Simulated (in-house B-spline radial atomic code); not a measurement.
# Np⁹⁺: excited configurations

Wanted: excitation energies of Np⁹⁺ as differences of total energies (ΔSCF).

Method: Dirac-Hartree-Fock, average of configuration, Fermi nucleus, basis-set limit. Code: in-house B-spline radial atomic code version 1.

## Step 1: The system

- element: neptunium (Z = 93)
- charge: +9
- electrons: 84
- configuration: [Xe] 4f14 5d10 5f1 6s2 6p3
- Hamiltonian: Dirac-Coulomb
- nucleus: Fermi, rms radius 5.744 fm

The outer shells:

[Xe] 4f14 5d10 5f1 6s2 6p3
```
[Xe] core
4f [↑↓][↑↓][↑↓][↑↓][↑↓][↑↓][↑↓]
5d [↑↓][↑↓][↑↓][↑↓][↑↓]
5f [↑ ][  ][  ][  ][  ][  ][  ]
6s [↑↓]
6p [↑ ][↑ ][↑ ]
```

The boxes draw the filling by Hund's rule, which heavy ions in jj coupling don't follow; these runs average over all states of the configuration.

The run's settings:

```ini
Z = 93
electrons = 84.0
configuration = [Xe] 4f14 5d10 5f1 6s2 6p3
hamiltonian = dirac
method = hf
spin_polarised = False
nucleus = fermi
rms_radius = 5.743554869145866
mass_number = 237
atomic_mass = 237.04817164
speed_of_light = 137.035999084
```

From the earlier run of the reference: total energy -28828.468191 hartree. Levels, eight at most:

| orbital | occupation | energy (eV) | <r> (bohr) |
| --- | --- | --- | --- |
| 5p3/2 | 4 | -355.39 | 0.7524 |
| 5d3/2 | 4 | -248.53 | 0.8287 |
| 5d5/2 | 6 | -239.13 | 0.8537 |
| 6s1/2 | 2 | -170.19 | 1.336 |
| 6p1/2 | 1 | -147.14 | 1.428 |
| 6p3/2 | 2 | -132.72 | 1.563 |
| 5f5/2 | 0.428571 | -129.76 | 1.094 |
| 5f7/2 | 0.571429 | -128.57 | 1.108 |

## Step 2: [Xe] 4f14 5d9 5f1 6s2 6p3 10f1

The settings differ from step 1 so:

```diff
@@ -2,3 +2,3 @@
 electrons = 84.0
-configuration = [Xe] 4f14 5d10 5f1 6s2 6p3
+configuration = [Xe] 4f14 5d9 5f1 6s2 6p3 10f1
 hamiltonian = dirac
```

The program writes no log. Results of the run, from its result record (rounded, main fields):

```text
{
  "status": "converged",
  "iterations": 11,
  "energy [hartree]": {"total": -28820.3073198, "kinetic": 35434.9506667, "nuclear": -74048.5486942, "coulomb": 10261.1534415, "exact_exchange": -467.862733746},
  "breit [hartree]": {"gaunt": 43.71607, "retardation": -4.603753, "frequency_dependence": -1.059114},
  "qed [hartree]": {"self_energy": 35.51571, "uehling": -9.006587, "wichmann_kroll": 0.4853668},
  "total_with_corrections [hartree]": -28755.2218355,
  "orbitals [hartree, bohr; first row names the columns]": [
    ["name", "occ", "eps", "<r>"],
    ["1s1/2", 2.0, -4398.7718, 0.01344],
    ["2s1/2", 2.0, -836.62321, 0.055592],
    ["2p1/2", 2.0, -806.25116, 0.045007],
    ["2p3/2", 4.0, -657.65857, 0.055334],
    ["3s1/2", 2.0, -219.38779, 0.14466],
    ["3p1/2", 2.0, -205.60073, 0.13596],
    ["3p3/2", 4.0, -170.91352, 0.15444],
    ["3d3/2", 4.0, -149.24725, 0.13331],
    ["3d5/2", 6.0, -142.30467, 0.13876],
    ["4s1/2", 2.0, -62.181166, 0.31413],
    ["4p1/2", 2.0, -55.899876, 0.3125],
    ["4p3/2", 4.0, -46.683876, 0.34771],
    ["4d3/2", 4.0, -36.662508, 0.34455],
    ["4d5/2", 6.0, -34.960664, 0.35526],
    ["5s1/2", 2.0, -18.659219, 0.65215],
    ["5p1/2", 2.0, -16.066772, 0.67699],
    ["5p3/2", 4.0, -13.810951, 0.74789],
    ["4f5/2", 6.0, -21.755672, 0.34342],
    ["4f7/2", 8.0, -21.313698, 0.34865],
    ["5d3/2", 3.6, -9.8909398, 0.81985],
    ["5d5/2", 5.4, -9.5381846, 0.84376],
    ["5f5/2", 0.42857, -5.4231972, 1.0644],
    ["5f7/2", 0.57143, -5.374302, 1.0774],
    ["6s1/2", 2.0, -6.8314572, 1.3089],
    ["6p1/2", 1.0, -5.9552172, 1.3935],
    ["6p3/2", 2.0, -5.3870062, 1.5199],
    ["10f5/2", 0.42857, -0.69090058, 10.381],
    ["10f7/2", 0.57143, -0.6891957, 10.411]
  ],
  "sum_r [bohr^k]": {"-1": 796.3785, "1": 45.67682, "2": 150.0044},
  "energy_minus_base [hartree]": 8.16087125,
  "energy_minus_base_with_corrections [hartree]": 8.15941665
}
```

It took 1.5 s on 1 thread, shared host.

energy_minus_base is the energy less that of the reference run.

## Step 3: [Xe] 4f14 5d9 5f2 6s2 6p3

The settings differ from step 2 so:

```diff
@@ -2,3 +2,3 @@
 electrons = 84.0
-configuration = [Xe] 4f14 5d9 5f1 6s2 6p3 10f1
+configuration = [Xe] 4f14 5d9 5f2 6s2 6p3
 hamiltonian = dirac
```

Main fields:

```text
{
  "status": "converged",
  "iterations": 10,
  "energy [hartree]": {"total": -28824.3712426, "kinetic": 35438.3387518, "nuclear": -74114.2542331, "coulomb": 10319.9315481, "exact_exchange": -468.387309459},
  "breit [hartree]": {"gaunt": 43.71147, "retardation": -4.603137, "frequency_dependence": -1.058927},
  "qed [hartree]": {"self_energy": 35.51392, "uehling": -9.006243, "wichmann_kroll": 0.4853485},
  "total_with_corrections [hartree]": -28759.2910224,
  "orbitals [hartree, bohr; first row names the columns]": [
    ["name", "occ", "eps", "<r>"],
    ["1s1/2", 2.0, -4398.0582, 0.01344],
    ["2s1/2", 2.0, -835.89406, 0.055592],
    ["2p1/2", 2.0, -805.52563, 0.045007],
    ["2p3/2", 4.0, -656.92941, 0.055333],
    ["3s1/2", 2.0, -218.64401, 0.14467],
    ["3p1/2", 2.0, -204.85824, 0.13596],
    ["3p3/2", 4.0, -170.17082, 0.15444],
    ["3d3/2", 4.0, -148.50635, 0.13331],
    ["3d5/2", 6.0, -141.56326, 0.13876],
    ["4s1/2", 2.0, -61.449442, 0.31417],
    ["4p1/2", 2.0, -55.168808, 0.31255],
    ["4p3/2", 4.0, -45.955972, 0.34777],
    ["4d3/2", 4.0, -35.935205, 0.34463],
    ["4d5/2", 6.0, -34.234074, 0.35535],
    ["5s1/2", 2.0, -17.961903, 0.65343],
    ["5p1/2", 2.0, -15.377711, 0.6787],
    ["5p3/2", 4.0, -13.136481, 0.75058],
    ["4f5/2", 6.0, -21.030437, 0.34357],
    ["4f7/2", 8.0, -20.588808, 0.34882],
    ["5d3/2", 3.6, -9.2440686, 0.82541],
    ["5d5/2", 5.4, -8.8963416, 0.85003],
    ["5f5/2", 0.85714, -4.8177033, 1.0856],
    ["5f7/2", 1.1429, -4.7719568, 1.0994],
    ["6s1/2", 2.0, -6.2925746, 1.3302],
    ["6p1/2", 1.0, -5.4407852, 1.4216],
    ["6p3/2", 2.0, -4.9044778, 1.5557]
  ],
  "sum_r [bohr^k]": {"-1": 797.085, "1": 36.61, "2": 30.78933},
  "energy_minus_base [hartree]": 4.09694848,
  "energy_minus_base_with_corrections [hartree]": 4.09022975
}
```

Run time: 1.1 s. Hardware: 1 thread, shared host.

## Step 4: Run with [Xe] 4f13 5d10 5f1 6s2 6p3 8d1

The settings differ from step 3 so:

```diff
@@ -2,3 +2,3 @@
 electrons = 84.0
-configuration = [Xe] 4f14 5d9 5f2 6s2 6p3
+configuration = [Xe] 4f13 5d10 5f1 6s2 6p3 8d1
 hamiltonian = dirac
```

Main fields:

```text
{
  "status": "converged",
  "iterations": 9,
  "energy [hartree]": {"total": -28809.775723, "kinetic": 35427.1359274, "nuclear": -73990.4925084, "coulomb": 10219.349199, "exact_exchange": -465.768341002},
  "breit [hartree]": {"gaunt": 43.7312, "retardation": -4.607152, "frequency_dependence": -1.059821},
  "qed [hartree]": {"self_energy": 35.52127, "uehling": -9.007461, "wichmann_kroll": 0.485414},
  "total_with_corrections [hartree]": -28744.6744686,
  "orbitals [hartree, bohr; first row names the columns]": [
    ["name", "occ", "eps", "<r>"],
    ["1s1/2", 2.0, -4399.4157, 0.01344],
    ["2s1/2", 2.0, -837.34674, 0.055596],
    ["2p1/2", 2.0, -806.95491, 0.045011],
    ["2p3/2", 4.0, -658.38351, 0.055339],
    ["3s1/2", 2.0, -220.21595, 0.14466],
    ["3p1/2", 2.0, -206.42083, 0.13595],
    ["3p3/2", 4.0, -171.73313, 0.15442],
    ["3d3/2", 4.0, -150.05609, 0.13328],
    ["3d5/2", 6.0, -143.11642, 0.13872],
    ["4s1/2", 2.0, -62.796729, 0.31336],
    ["4p1/2", 2.0, -56.509251, 0.31162],
    ["4p3/2", 4.0, -47.224591, 0.34649],
    ["4d3/2", 4.0, -37.192113, 0.34253],
    ["4d5/2", 6.0, -35.472287, 0.35305],
    ["5s1/2", 2.0, -18.824253, 0.64764],
    ["5p1/2", 2.0, -16.226132, 0.67163],
    ["5p3/2", 4.0, -13.921145, 0.74154],
    ["4f5/2", 5.5714, -22.352242, 0.34019],
    ["4f7/2", 7.4286, -21.903171, 0.34527],
    ["5d3/2", 4.0, -9.9256976, 0.81101],
    ["5d5/2", 6.0, -9.5607092, 0.83481],
    ["5f5/2", 0.42857, -5.4076021, 1.0385],
    ["5f7/2", 0.57143, -5.3563254, 1.0513],
    ["6s1/2", 2.0, -6.7612246, 1.3011],
    ["6p1/2", 1.0, -5.8796717, 1.3848],
    ["6p3/2", 2.0, -5.3052495, 1.5117],
    ["8d3/2", 0.4, -1.5087929, 4.7544],
    ["8d5/2", 0.6, -1.4911337, 4.8134]
  ],
  "sum_r [bohr^k]": {"-1": 795.7542, "1": 40.28195, "2": 54.43531},
  "energy_minus_base [hartree]": 18.6924681,
  "energy_minus_base_with_corrections [hartree]": 18.7067835
}
```

Wall time 1.1 s (1 thread, shared host).

## Step 5: Configuration [Xe] 4f13 5d10 5f1 6s2 6p3 7s1

The settings differ from step 4 so:

```diff
@@ -2,3 +2,3 @@
 electrons = 84.0
-configuration = [Xe] 4f13 5d10 5f1 6s2 6p3 8d1
+configuration = [Xe] 4f13 5d10 5f1 6s2 6p3 7s1
 hamiltonian = dirac
```

Main fields:

```text
{
  "status": "converged",
  "iterations": 9,
  "energy [hartree]": {"total": -28811.5291675, "kinetic": 35429.5892067, "nuclear": -74011.9132236, "coulomb": 10236.6380764, "exact_exchange": -465.843227022},
  "breit [hartree]": {"gaunt": 43.733, "retardation": -4.607319, "frequency_dependence": -1.059725},
  "qed [hartree]": {"self_energy": 35.52433, "uehling": -9.008269, "wichmann_kroll": 0.4854549},
  "total_with_corrections [hartree]": -28746.4238822,
  "orbitals [hartree, bohr; first row names the columns]": [
    ["name", "occ", "eps", "<r>"],
    ["1s1/2", 2.0, -4399.1971, 0.01344],
    ["2s1/2", 2.0, -837.13399, 0.055596],
    ["2p1/2", 2.0, -806.74027, 0.045011],
    ["2p3/2", 4.0, -658.16955, 0.055339],
    ["3s1/2", 2.0, -220.00531, 0.14466],
    ["3p1/2", 2.0, -206.20871, 0.13595],
    ["3p3/2", 4.0, -171.52112, 0.15442],
    ["3d3/2", 4.0, -149.84367, 0.13328],
    ["3d5/2", 6.0, -142.90403, 0.13872],
    ["4s1/2", 2.0, -62.588416, 0.31335],
    ["4p1/2", 2.0, -56.298957, 0.31162],
    ["4p3/2", 4.0, -47.014756, 0.3465],
    ["4d3/2", 4.0, -36.981702, 0.34255],
    ["4d5/2", 6.0, -35.261992, 0.35307],
    ["5s1/2", 2.0, -18.622344, 0.64762],
    ["5p1/2", 2.0, -16.021334, 0.67182],
    ["5p3/2", 4.0, -13.718032, 0.74189],
    ["4f5/2", 5.5714, -22.14189, 0.34022],
    ["4f7/2", 7.4286, -21.692862, 0.34529],
    ["5d3/2", 4.0, -9.7236769, 0.81159],
    ["5d5/2", 6.0, -9.3592787, 0.83545],
    ["5f5/2", 0.42857, -5.2107387, 1.0414],
    ["5f7/2", 0.57143, -5.1598304, 1.0543],
    ["6s1/2", 2.0, -6.582245, 1.3026],
    ["6p1/2", 1.0, -5.6955691, 1.3903],
    ["6p3/2", 2.0, -5.1276236, 1.5219],
    ["7s1/2", 1.0, -3.2537853, 2.3784]
  ],
  "sum_r [bohr^k]": {"-1": 795.9846, "1": 37.91097, "2": 35.27021},
  "energy_minus_base [hartree]": 16.9390236,
  "energy_minus_base_with_corrections [hartree]": 16.9573699
}
```

It took 1.1 s on 1 thread, shared host.

## Step 6: [Xe] 4f13 5d10 5f1 6s2 6p3 8s1

The settings differ from step 5 so:

```diff
@@ -2,3 +2,3 @@
 electrons = 84.0
-configuration = [Xe] 4f13 5d10 5f1 6s2 6p3 7s1
+configuration = [Xe] 4f13 5d10 5f1 6s2 6p3 8s1
 hamiltonian = dirac
```

Main fields:

```text
{
  "status": "converged",
  "iterations": 9,
  "energy [hartree]": {"total": -28810.3114957, "kinetic": 35428.0195163, "nuclear": -73996.7696503, "coulomb": 10224.2201092, "exact_exchange": -465.781470855},
  "breit [hartree]": {"gaunt": 43.73194, "retardation": -4.607209, "frequency_dependence": -1.059783},
  "qed [hartree]": {"self_energy": 35.52279, "uehling": -9.007859, "wichmann_kroll": 0.4854342},
  "total_with_corrections [hartree]": -28745.2083691,
  "orbitals [hartree, bohr; first row names the columns]": [
    ["name", "occ", "eps", "<r>"],
    ["1s1/2", 2.0, -4399.3541, 0.01344],
    ["2s1/2", 2.0, -837.28803, 0.055596],
    ["2p1/2", 2.0, -806.8953, 0.045011],
    ["2p3/2", 4.0, -658.32421, 0.055339],
    ["3s1/2", 2.0, -220.15759, 0.14466],
    ["3p1/2", 2.0, -206.36181, 0.13595],
    ["3p3/2", 4.0, -171.67406, 0.15442],
    ["3d3/2", 4.0, -149.99692, 0.13328],
    ["3d5/2", 6.0, -143.05722, 0.13872],
    ["4s1/2", 2.0, -62.738654, 0.31335],
    ["4p1/2", 2.0, -56.450215, 0.31162],
    ["4p3/2", 4.0, -47.165657, 0.34649],
    ["4d3/2", 4.0, -37.13281, 0.34254],
    ["4d5/2", 6.0, -35.412999, 0.35305],
    ["5s1/2", 2.0, -18.767333, 0.6476],
    ["5p1/2", 2.0, -16.167734, 0.67168],
    ["5p3/2", 4.0, -13.86319, 0.74163],
    ["4f5/2", 5.5714, -22.293056, 0.34019],
    ["4f7/2", 7.4286, -21.843988, 0.34527],
    ["5d3/2", 4.0, -9.8676976, 0.81116],
    ["5d5/2", 6.0, -9.5028409, 0.83496],
    ["5f5/2", 0.42857, -5.3507094, 1.039],
    ["5f7/2", 0.57143, -5.2995107, 1.0519],
    ["6s1/2", 2.0, -6.7087354, 1.3008],
    ["6p1/2", 1.0, -5.8248059, 1.3858],
    ["6p3/2", 2.0, -5.2516084, 1.5134],
    ["8s1/2", 1.0, -2.0341413, 3.7491]
  ],
  "sum_r [bohr^k]": {"-1": 795.8217, "1": 39.24753, "2": 44.46446},
  "energy_minus_base [hartree]": 18.1566954,
  "energy_minus_base_with_corrections [hartree]": 18.172883
}
```

It took 1.1 s on 1 thread, shared host.

## Step 7: Configuration [Xe] 4f14 5d10 5f1 6s2 6p2 8d1

The settings differ from step 6 so:

```diff
@@ -2,3 +2,3 @@
 electrons = 84.0
-configuration = [Xe] 4f13 5d10 5f1 6s2 6p3 8s1
+configuration = [Xe] 4f14 5d10 5f1 6s2 6p2 8d1
 hamiltonian = dirac
```

Main fields:

```text
{
  "status": "converged",
  "iterations": 9,
  "energy [hartree]": {"total": -28824.908407, "kinetic": 35438.3995291, "nuclear": -74093.5260896, "coulomb": 10299.4030323, "exact_exchange": -469.184878786},
  "breit [hartree]": {"gaunt": 43.71392, "retardation": -4.603547, "frequency_dependence": -1.058554},
  "qed [hartree]": {"self_energy": 35.51283, "uehling": -9.00606, "wichmann_kroll": 0.4853365},
  "total_with_corrections [hartree]": -28759.8266885,
  "orbitals [hartree, bohr; first row names the columns]": [
    ["name", "occ", "eps", "<r>"],
    ["1s1/2", 2.0, -4398.2732, 0.01344],
    ["2s1/2", 2.0, -836.10732, 0.055593],
    ["2p1/2", 2.0, -805.73646, 0.045008],
    ["2p3/2", 4.0, -657.14287, 0.055335],
    ["3s1/2", 2.0, -218.88717, 0.14467],
    ["3p1/2", 2.0, -205.09809, 0.13596],
    ["3p3/2", 4.0, -170.41413, 0.15445],
    ["3d3/2", 4.0, -148.74681, 0.13331],
    ["3d5/2", 6.0, -141.80501, 0.13876],
    ["4s1/2", 2.0, -61.701161, 0.31418],
    ["4p1/2", 2.0, -55.420569, 0.31256],
    ["4p3/2", 4.0, -46.207286, 0.34781],
    ["4d3/2", 4.0, -36.192674, 0.34428],
    ["4d5/2", 6.0, -34.491699, 0.35498],
    ["5s1/2", 2.0, -18.254573, 0.65444],
    ["5p1/2", 2.0, -15.683916, 0.67992],
    ["5p3/2", 4.0, -13.452492, 0.75164],
    ["4f5/2", 6.0, -21.281855, 0.34372],
    ["4f7/2", 8.0, -20.840327, 0.34897],
    ["5d3/2", 4.0, -9.5225573, 0.8261],
    ["5d5/2", 6.0, -9.1759263, 0.85091],
    ["5f5/2", 0.42857, -5.1357138, 1.0794],
    ["5f7/2", 0.57143, -5.0915437, 1.0927],
    ["6s1/2", 2.0, -6.5444142, 1.3216],
    ["6p1/2", 0.66667, -5.7227238, 1.4106],
    ["6p3/2", 1.3333, -5.1782744, 1.5399],
    ["8d3/2", 0.4, -1.4919295, 4.8069],
    ["8d5/2", 0.6, -1.4746181, 4.8659]
  ],
  "sum_r [bohr^k]": {"-1": 796.8621, "1": 39.65138, "2": 53.63024},
  "energy_minus_base [hartree]": 3.55978409,
  "energy_minus_base_with_corrections [hartree]": 3.55456364
}
```

Run time: 1.1 s. Hardware: 1 thread, shared host.

## Step 8: All configurations in order

| net move | configuration | energy above the reference (eV) | with Breit, QED, recoil (eV) | largest <r> (bohr) |
| --- | --- | --- | --- | --- |
| 6p → 8d | [Xe] 4f14 5d10 5f1 6s2 6p2 8d1 | 96.867 | 96.725 | 4.87 |
| 5d → 5f | [Xe] 4f14 5d9 5f2 6s2 6p3 | 111.48 | 111.30 | 1.56 |
| 5d → 10f | [Xe] 4f14 5d9 5f1 6s2 6p3 10f1 | 222.07 | 222.03 | 10.4 |
| 4f → 7s | [Xe] 4f13 5d10 5f1 6s2 6p3 7s1 | 460.93 | 461.43 | 2.38 |
| 4f → 8s | [Xe] 4f13 5d10 5f1 6s2 6p3 8s1 | 494.07 | 494.51 | 3.75 |
| 4f → 8d | [Xe] 4f13 5d10 5f1 6s2 6p3 8d1 | 508.65 | 509.04 | 4.81 |

Quantum defects of the promoted electron, δ = n − ζ/√(−2ε) with ζ = 10 and ε its orbital energy in hartree:

| promotion | δ |
| --- | --- |
| 6p → 8d | 2.191 |
| 5d → 10f | 1.487 |
| 4f → 7s | 3.080 |
| 4f → 8s | 3.042 |
| 4f → 8d | 2.223 |

What this shows: At the bottom stands 6p → 8d (96.867 eV), at the top 4f → 8d (508.65 eV). Koopmans' estimate of the ionisation threshold is 128.57 eV; 4 configurations exceed it by over 2 % and could autoionise. Of those tabulated, the defect is largest for 7s (3.08) and least for 10f (1.49): low angular momentum penetrates the core, high angular momentum stays outside it. Two partly filled shells share a symmetry and can mix in the average, which may lower the energy, for: 5d → 10f; 4f → 7s; 4f → 8s; 4f → 8d. These are averages over configurations, without correlation, not spectroscopic levels.
